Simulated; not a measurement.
# TaAs (001): surface energy and levels

Aim: for TaAs, compute energy, relaxation and work function or band edges of the (001) face.

Method: DFT PBEsol, scalar-relativistic, plane waves, PAW.

1 further run of the same task is left out (set aside as unsound or not needed).

### Step 1. Starting point

Symmetry: I4_1md, No. 109, tetragonal system. The conventional cell has a = 3.429 Å, b = 3.429 Å, c = 11.582 Å, α = 90.00°, β = 90.00°, γ = 90.00°. Ta (site symmetry 2mm) has 6 As at 2.59 to 2.60 Å as nearest neighbours. As (site symmetry 2mm) is surrounded by 6 Ta at 2.59 to 2.60 Å.

Coordinates:

```cif
data_structure
_symmetry_space_group_name_H-M 'P 1'
_symmetry_Int_Tables_number 1
_cell_length_a 6.2782
_cell_length_b 6.2782
_cell_length_c 6.2782
_cell_angle_alpha 148.306
_cell_angle_beta 148.306
_cell_angle_gamma 45.433
_cell_volume 68.08
loop_
_atom_site_label
_atom_site_type_symbol
_atom_site_fract_x
_atom_site_fract_y
_atom_site_fract_z
_atom_site_occupancy
Ta1 Ta 0.50031 0.00031 0.50000 1
Ta2 Ta 0.75031 0.75031 0.00000 1
As1 As 0.08229 0.58229 0.50000 1
As2 As 0.33229 0.33229 0.00000 1
```

It goes back to an entry of the Materials Project.

This cell was relaxed beforehand with the same method: volume 17.02 Å³/atom, gap on the mesh none (metal).

### Step 2. The bulk in the cell of the plane

Contents of input.yaml:

```yaml
crystal:
  lattice:
    - [3.428700485, 0.0, 0.0]
    - [0.0, 3.428700485, 0.0]
    - [1.7143502425, -1.7143502425, 5.7911321835]
  atoms:
    - { symbol: Ta, position: [0.4996867463, 1.0003132537, 1.0006265074] }
    - { symbol: Ta, position: [0.2496867463, 0.7503132537, 0.5006265074] }
    - { symbol: As, position: [0.9177138337, 0.5822861663, 0.1645723326] }
    - { symbol: As, position: [0.6677138337, 0.3322861663, 0.6645723326] }
basis:
  ecutwfc: 420
kpoints:
  mp_grid: { grid: [10, 10, 6] }
hamiltonian:
  xc: pbesol
scf:
  occupations: { method: gaussian, width: 0.1 }
output:
  forces: true
  stress: true
  eigenvalues: true
```

Command:

```
$ dft run input.yaml --threads 2 --pin off --max-ram 5120MiB --backend cpu --events-out ev --progress --plain --runs-dir out
```

What it wrote, shortened:

```text
[...]
SCF converged after 7 iterations
Free energy (F): -29241.497233 eV
[...]
E sigma→0 (E₀):  -29241.495879 eV
Entropy (-TS):   -0.002709 eV (-0.677 meV/atom)
Fermi energy:    17.309595 eV
[...]
--- Forces (eV/Å), atoms counted from 1 ---
  atom   1  Ta    -0.00064678    -0.00081233     0.00122249
  atom   2  Ta     0.00081233     0.00064678     0.00122249
  atom   3  As    -0.00012679     0.00003892    -0.00120969
  atom   4  As    -0.00003892     0.00012679    -0.00120969
[...]
--- Stress (GPa, compression-positive) ---
        0.005428       0.000293      -0.004005
        0.000293       0.005428       0.004005
       -0.004005       0.004005       0.107294
  P = ⅓ Tr σ = 0.0394 GPa (0.394 kbar)
--- Band table (eV; the first three rows and the last of 172) ---
[...]
```

Run time: 7.4 s. Hardware: 2 threads of Intel Xeon 6975P-C (Granite Rapids), shared host; peak memory 0.6 GiB.

The bulk reference has the slab's in-plane cell, mesh and smearing. Its energy with the smearing taken to zero: -7310.3740 eV/atom.

### Step 3. Cutting the (001) slab

Planes are indexed in the bulk's conventional cell (I4_1md (No. 109)), a = 3.429 Å, b = 3.429 Å, c = 11.582 Å, α = 90.00°, β = 90.00°, γ = 90.00°.

Cut from the relaxed bulk: a (001) slab, 15.4 Å thick as cut, with 15 Å of vacuum; its outer planes are As (top) and Ta (bottom).

The slab as cut. Layers, bottom to top:

```csv
plane,atoms per cell,height over the lowest (Å)
1,Ta,0.00
2,As,0.95
3,Ta,2.90
4,As,3.84
5,Ta,5.79
6,As,6.74
7,Ta,8.69
8,As,9.64
9,Ta,11.58
10,As,12.53
11,Ta,14.48
12,As,15.43
```

### Step 4. Single point on the unrelaxed (001) slab

A dipole layer in the vacuum cancels the field that periodic copies would set up if the slab's two faces differ.

Contents of input.yaml:

```yaml
crystal:
  lattice:
    - [3.428700485, 0.0, 0.0]
    - [0.0, 3.428700485, 0.0]
    - [0.0, 0.0, 30.4272624036]
  atoms:
    - { symbol: Ta, position: [0.5, 0.5, 0.2464894771] }
    - { symbol: As, position: [0.0, 0.0, 0.2776928083] }
    - { symbol: Ta, position: [0.0, 0.5, 0.34165302] }
    - { symbol: As, position: [0.5, 0.0, 0.3728563512] }
    - { symbol: Ta, position: [0.0, 0.0, 0.436816563] }
    - { symbol: As, position: [0.5, 0.5, 0.4680198941] }
    - { symbol: Ta, position: [0.5, 0.0, 0.5319801059] }
    - { symbol: As, position: [0.0, 0.5, 0.563183437] }
    - { symbol: Ta, position: [0.5, 0.5, 0.6271436488] }
    - { symbol: As, position: [0.0, 0.0, 0.65834698] }
    - { symbol: Ta, position: [0.0, 0.5, 0.7223071917] }
    - { symbol: As, position: [0.5, 0.0, 0.7535105229] }
basis:
  ecutwfc: 420
kpoints:
  mp_grid: { grid: [10, 10, 1] }
hamiltonian:
  xc: pbesol
scf:
  occupations: { method: gaussian, width: 0.1 }
output:
  forces: true
  stress: true
  eigenvalues: true
  write_density: true
  write_potential: true
  elf: true
  volumetric_format: npy
efield:
  axis: 3
  dipole_correction: true
```

Command:

```
$ dft run input.yaml --threads 2 --pin off --max-ram 5120MiB --backend cpu --events-out ev --progress --plain --runs-dir out
```

What it wrote, shortened:

```text
Warning: RAYON_NUM_THREADS=2 ignored (pool sized by the plan → 2); use --threads N
[...]
Pseudopotentials: kind: paw
Pseudopotential: Ta, paw, valence charge 13, recommended cutoff 420 eV (normal), Ta.paw
Pseudopotential: As, paw, valence charge 15, recommended cutoff 420 eV (normal), As.paw
Functional definition: PBEsol
[...]
Crystal: 12 atoms, lattice volume = 357.703 Å³
Basis set: ecut = 420 eV, 6993 PW (Γ), exchange–correlation on 48×48×432 points (8 copies of the dense FFT grid, shifted against one another)
Bands: 101, of which v1, the nominal top of the filled ones, is band 84 counted from 1 (83 counted from 0)
Symmetry: 4 space group operations
Space group: Pmm2 (ITA 25), of the structure as read, at distance tolerance 7.1e-5 Å
k-points: 36 of 100
[...]
SCF iter   1: F=—  HF=-87721.012838 eV  |F-HF|=—  |Δ(HF+E_count)|=         —  Δρ=8.73e-3  dr2=1.43e1  ethr=1.77e-3  p=-0.072 e·Å  D=-3.62e-2 V/Å  ΔV_dip=1.10 eV  dr2_dipole=1.49e1  V_vac-E_F(+/−)=5.37/4.28 eV  ⟨swp⟩=7.3  Hψ=15060  notcnv=0  defer=20
[...]
WARN: efield: at this solve's end the planar-averaged density reaches 1.58e-5 e/Å³ inside the ramp window [0.9171, 0.0829] (bound 1e-5 e/Å³); the window's nearer edge stands 4.98 Å from this solve's nearest atom along the axis. Its work functions, free energy, forces, stress, dipole, [...]
WARN: The output density's exchange-correlation potential varies sharply where the density is thin. Do not read a vacuum level from v_tot or v_xc, or from such a field of the output density. On a cell that repeats whose density bears no net charge and no dipole along the vacuum's axis use [...]
SCF converged after 10 iterations
Free energy (F): -87720.885957 eV
[...]
E sigma→0 (E₀):  -87720.871065 eV
Entropy (-TS):   -0.029784 eV (-2.482 meV/atom)
Fermi energy:    7.793407 eV
Dipole field:    D = -0.019980 V/Å  (p = -0.039496 e·Å, saw-weighted, corrected)
Work function:   Φ+ = 5.1189 eV   Φ− = 4.5108 eV
Levels:          The Fermi level and band energies are counted from a zero that moves with the ramp; work functions are not
Vacuum region:   at the solve's end the planar-averaged density reaches 1.58e-5 e/Å³ inside the ramp window [0.9171, 0.0829] (bound 1e-5 e/Å³)
[...]
--- Forces (eV/Å), atoms counted from 1 ---
  atom   1  Ta     0.00000000     0.00000000     0.95257318
  atom   2  As     0.00000000     0.00000000    -0.83428582
  atom   3  Ta     0.00000000     0.00000000    -0.13917662
  atom   4  As     0.00000000     0.00000000     0.11509027
  atom   5  Ta     0.00000000     0.00000000    -0.13669689
  atom   6  As     0.00000000     0.00000000     0.02497558
  atom   7  Ta     0.00000000     0.00000000    -0.05759061
  atom   8  As     0.00000000     0.00000000     0.02684944
[...]
--- Stress (GPa, compression-positive) ---
       -2.145003       0.000000       0.000000
        0.000000      -1.425513       0.000000
        0.000000       0.000000      -0.096310
  P = ⅓ Tr σ = -1.2223 GPa (-12.223 kbar)
--- Band table (eV; the first three rows and the last of 36) ---
[...]
```

It took 51 s on 2 threads of Intel Xeon 6975P-C (Granite Rapids), shared host; peak memory 1.3 GiB.

This gives work function 5.12 eV (top face), 4.51 eV (bottom face); dipole along +c -0.039 e·Å per cell.

Density in a lattice plane of the grid's cell (edges 3.43 and 30.43 Å, at 0.000 of the third edge), which holds As and Ta.

Values in e/Å³, 12 rows by 6 columns:
```
 0.00  0.00  0.00  0.00  0.00  0.00
 0.00  0.00  0.00  0.00  0.00  0.00
 0.18  0.37  3.48 30.13  3.48  0.37
21.44  2.64  0.29  0.13  0.29  2.64
 0.09  0.11  0.15  0.18  0.15  0.11
 0.16  0.19  0.40  0.80  0.40  0.19
 3.31  1.45  0.36  0.32  0.36  1.45
 0.23  0.21  0.22  0.24  0.22  0.21
 0.88  0.49  0.27  0.21  0.27  0.49
 0.00  0.01  0.01  0.01  0.01  0.01
 0.00  0.00  0.00  0.00  0.00  0.00
 0.00  0.00  0.00  0.00  0.00  0.00
```
Columns run along the first of these edges and rows up along the second, over one cell in 6 and 12 even steps from the bottom left corner. Atoms in the plane (fractional): As at (0.00, 0.28), As at (0.50, 0.37), Ta at (0.00, 0.44), Ta at (0.50, 0.53), As at (0.00, 0.66), As at (0.50, 0.75).

ELF in the same plane.

Values, 12 rows by 6 columns:
```
0.00 0.00 0.00 0.00 0.00 0.00
0.01 0.02 0.14 0.23 0.14 0.02
0.27 0.62 0.47 0.25 0.47 0.62
0.14 0.49 0.50 0.15 0.50 0.49
0.07 0.13 0.35 0.49 0.35 0.13
0.58 0.42 0.22 0.31 0.22 0.42
0.71 0.50 0.34 0.63 0.34 0.50
0.46 0.36 0.39 0.43 0.39 0.36
0.56 0.63 0.58 0.40 0.58 0.63
0.11 0.13 0.18 0.21 0.18 0.13
0.00 0.00 0.00 0.00 0.00 0.00
0.00 0.00 0.00 0.00 0.00 0.00
```
Columns run along the first of these edges and rows up along the second, over one cell in 6 and 12 even steps from the bottom left corner. Atoms in the plane (fractional): As at (0.00, 0.28), As at (0.50, 0.37), Ta at (0.00, 0.44), Ta at (0.50, 0.53), As at (0.00, 0.66), As at (0.50, 0.75).

Both are smooth fields of the valence electrons: close to the nuclei they are not physical.

Outside the cores ELF peaks at 0.80 beside As, off the lines to its neighbours, 1.3 Å from As; 0.59 between the atoms, 1.9 Å from Ta; 0.48 outside the outer layer, 2.1 Å from Ta.

(Part 1 of 2 ends here.)
